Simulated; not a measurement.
Slab: Al2Ag3, a slab with vacuum.

```
Ag Al
1.0
     2.92639    0.00000    0.00000
    -1.46319    2.53433    0.00000
     0.00000    0.00000   23.85521
Ag Al
3 2
Direct
  0.66667 0.33333 0.31440
  0.66667 0.33333 0.50000
  0.66667 0.33333 0.68560
  0.00000 0.00000 0.40720
  0.00000 0.00000 0.59280
```

The cell isn't the ideal one: the (0 0 1) slab of AlAg, cut from the database cell, not relaxed.

Below is the output of the program for this cell. Logs are shortened: lines on timing, memory, paths and dates and some standing lists are left out, and cuts for length are marked.

```text
Warning: RAYON_NUM_THREADS=4 ignored (pool sized by the plan → 4); use --threads N
Engine: dft, aarch64-unknown-linux-gnu
Pseudopotentials: kind: paw
Pseudopotential: Ag, paw, valence charge 19, recommended cutoff 420 eV (normal), Ag.paw
Pseudopotential: Al, paw, valence charge 3, recommended cutoff 420 eV (normal), Al.paw
Functional definition: SPW92
  exchange = slater_x
  correlation = pw_c
Crystal: 5 atoms, lattice volume = 176.920 Å³
Basis set: ecut = 420 eV, 3427 PW (Γ)
Bands: 38, of which v1, the nominal top of the filled ones, is band 32 counted from 1 (31 counted from 0)
Symmetry: 6 space group operations
k-points: 14 of 100 (time reversal used)
Non-local potential: Ag, projectors of the file, l = 0: 3, l = 1: 2, l = 2: 2, l = 3: 1
Non-local potential: Al, projectors of the file, l = 0: 2, l = 1: 2, l = 2: 1
PAW form: soft (Blöchl's): semilocal exchange-correlation on the pseudo side does not see the compensation charge
PAW frozen core: Ag, regenerated for the run's functional, and the local potential with it (the file was generated under x = pbe(κ = 0.804, μ = 0.2195149727645171), c = pbe(β = 0.06672455060314922))
PAW frozen core: Al, regenerated for the run's functional, and the local potential with it (the file was generated under x = pbe(κ = 0.804, μ = 0.2195149727645171), c = pbe(β = 0.06672455060314922))
PAW one-centre angular grid: Ag, 590 points (default); XC on 64 Gauss nodes
PAW one-centre angular grid: Al, 110 points (default); XC on 64 Gauss nodes
Initial density: superposition of atomic densities (neutral atoms: chi_scale 0, normalization atom), corrected by the library's trained network
[... 68 lines left out ...]
  E_nonlocal   = 278.734456
  E_hartree    = 28513.355608
  E_xc         = -629.805279
  E_vxc        = -762.565656  (∫ρ·V_xc dr)
  E_paw        = -12195.286344  (= ΣΔE_a)
  E_vpaw       = -1244.375087  (= ΣTr[D̂ρ^β])
  E_aug_tail   = 0.000786  (compensation charges beyond the density's cutoff)
  E_efield     = 0.000004  (sawtooth field / dipole correction)
  E_vefield    = 0.021520  (∫n·V_field dr)
  E_ewald      = 17433.404029
  E_core_change = 2.285855  (= ΣΔE_core)
  E_smearing   = -0.023358  (= −TS)
  E_closure    = 0.000000  (closes the sum)
  Σ components = -23399.473179   (vs F -23399.473179, Δ=0.00e0)
--- Forces (eV/Å), atoms counted from 1 ---
  atom   1  Ag     0.00000000     0.00000000     0.46674279
  atom   2  Al    -0.00000000    -0.00000000    -0.46653765
  atom   3  Ag     0.00000000     0.00000000    -0.00057329
  atom   4  Al    -0.00000000    -0.00000000    -0.00340716
  atom   5  Ag     0.00000000     0.00000000     0.00377133
  max |Σ_I F_I| component: 4.00e-6 eV/Å
--- Band table (eV; the first three rows and the last of 14) ---
  k-point 0: bands = ["-89.0630", "-88.3481", "-88.0599", "-52.6925", "-52.4958", "-52.4958", "-51.9337", "-51.8091", "-51.8091", "-51.6261", "-51.5304", "-51.5304", "-6.3444", "-5.4907", "-3.4999", "-2.6746", "-2.3958", "-1.7800", "-1.7800", "-1.4554", "-1.0960", "-1.0960", "-1.0530", "-1.0530", "-0.8039", "-0.8039", "-0.3329", "-0.2628", "-0.2628", "0.0742", "0.0742", "2.2456", "3.1640", "6.7921", "8.3808", "8.7452", "9.9830", "10.0795"]
  k-point 1: bands = ["-89.0621", "-88.3472", "-88.0590", "-52.6912", "-52.5062", "-52.4985", "-51.9324", "-51.8195", "-51.8118", "-51.6249", "-51.5407", "-51.5330", "-6.1158", "-5.2958", "-3.2735", "-2.5060", "-2.2174", "-1.8602", "-1.6456", "-1.4104", "-1.3166", "-1.1724", "-1.0870", "-0.9639", "-0.8784", "-0.6719", "-0.4307", "-0.2924", "-0.1154", "0.0267", "0.0452", "2.5201", "3.5601", "7.0077", "8.5977", "8.9820", "10.2100", "10.3095"]
  k-point 2: bands = ["-89.0597", "-88.3449", "-88.0566", "-52.6880", "-52.5332", "-52.5053", "-51.9293", "-51.8465", "-51.8186", "-51.6217", "-51.5677", "-51.5399", "-5.4573", "-4.7495", "-2.8036", "-2.1630", "-1.9527", "-1.9151", "-1.6280", "-1.3340", "-1.2762", "-1.2106", "-1.1748", "-0.9279", "-0.6785", "-0.6099", "-0.3708", "-0.3606", "-0.3126", "-0.0270", "0.6859", "3.2143", "4.5621", "7.5865", "9.0655", "9.1569", "9.6111", "9.7214"]
  k-point 13: bands = ["-89.0526", "-88.3377", "-88.0495", "-52.6780", "-52.5808", "-52.5607", "-51.9195", "-51.8941", "-51.8740", "-51.6152", "-51.6121", "-51.5952", "-2.7998", "-2.3155", "-2.2512", "-2.1257", "-1.9102", "-1.7389", "-1.5397", "-1.4613", "-1.1774", "-1.0564", "-0.9461", "-0.7733", "-0.7623", "-0.5866", "-0.4584", "1.8926", "2.0925", "3.4110", "3.7791", "3.9355", "4.7689", "5.1122", "6.6971", "7.2834", "7.8785", "8.7325"]
--- Relaxed structure (4 steps of the walk, 4 accepted, 0 SCFs on fresh bases) ---
  F+E_penalty+E_count = -23399.47317924 eV   max|allowed force component| = 3.771e-3 eV/Å
  atoms:
    - { symbol: Ag, position: [0.6666666666666666, 0.3333333333333333, 0.3143967442999999] }
    - { symbol: Al, position: [0.0, 0.0, 0.40719837209999993] }
    - { symbol: Ag, position: [0.6666666666666666, 0.3333333333333333, 0.49731692625670315] }
    - { symbol: Al, position: [-3.540178427920429e-18, 2.761108066411441e-33, 0.5869341069387511] }
    - { symbol: Ag, position: [0.6666666666666666, 0.3333333333333333, 0.6728692891544035] }
```

Q: What input gives this log?

A: Relaxation of the atoms with LDA, no spin polarisation. The files as run (others can give the same):

input.yaml
```yaml
crystal:
  lattice:
    - [2.9263865524, 0.0, 0.0]
    - [-1.4631932762, 2.5343250957, 0.0]
    - [0.0, 0.0, 23.85520886]
  atoms:
    - { symbol: Ag, position: [0.66666667, 0.33333334, 0.3143967443] }
    - { symbol: Al, position: [0.0, 0.0, 0.4071983721] }
    - { symbol: Ag, position: [0.66666667, 0.33333334, 0.5] }
    - { symbol: Al, position: [0.0, 0.0, 0.5928016279] }
    - { symbol: Ag, position: [0.66666667, 0.33333334, 0.6856032557] }
hamiltonian:
  xc: lda
  pseudopotentials: { kind: paw }
kpoints:
  mp_grid: { grid: [10, 10, 1] }
scf:
  occupations: { method: fermi_dirac, width: 0.05 }
output:
  forces: true
  eigenvalues: true
  write_density: true
  write_potential: true
  elf: true
  volumetric_format: npy
relax:
  f_tol: 0.02
  max_steps: 40
  constraints: [{ sites: [0, 1] }]
efield:
  axis: 3
  dipole_correction: true
  ramp_width: 0.04
```

Potentials or basis: built-in PAW.
Run with:
```bash
$ dft run input.yaml --threads 4 --pin off --max-ram 11264MiB --backend cpu --events-out ev --progress --plain --runs-dir out
```

Caveat: the PAW data sets come from PBE, with cores solved anew for the run's functional, which leaves a small shift of forces and pressure.

Cost: the LDA relaxation behind this (5 atoms in its input) took 13 s of wall time on 4 threads of Arm Neoverse V1, with a peak memory of 0.46 GiB. The host was shared, so the time is rough. The program was a development build.
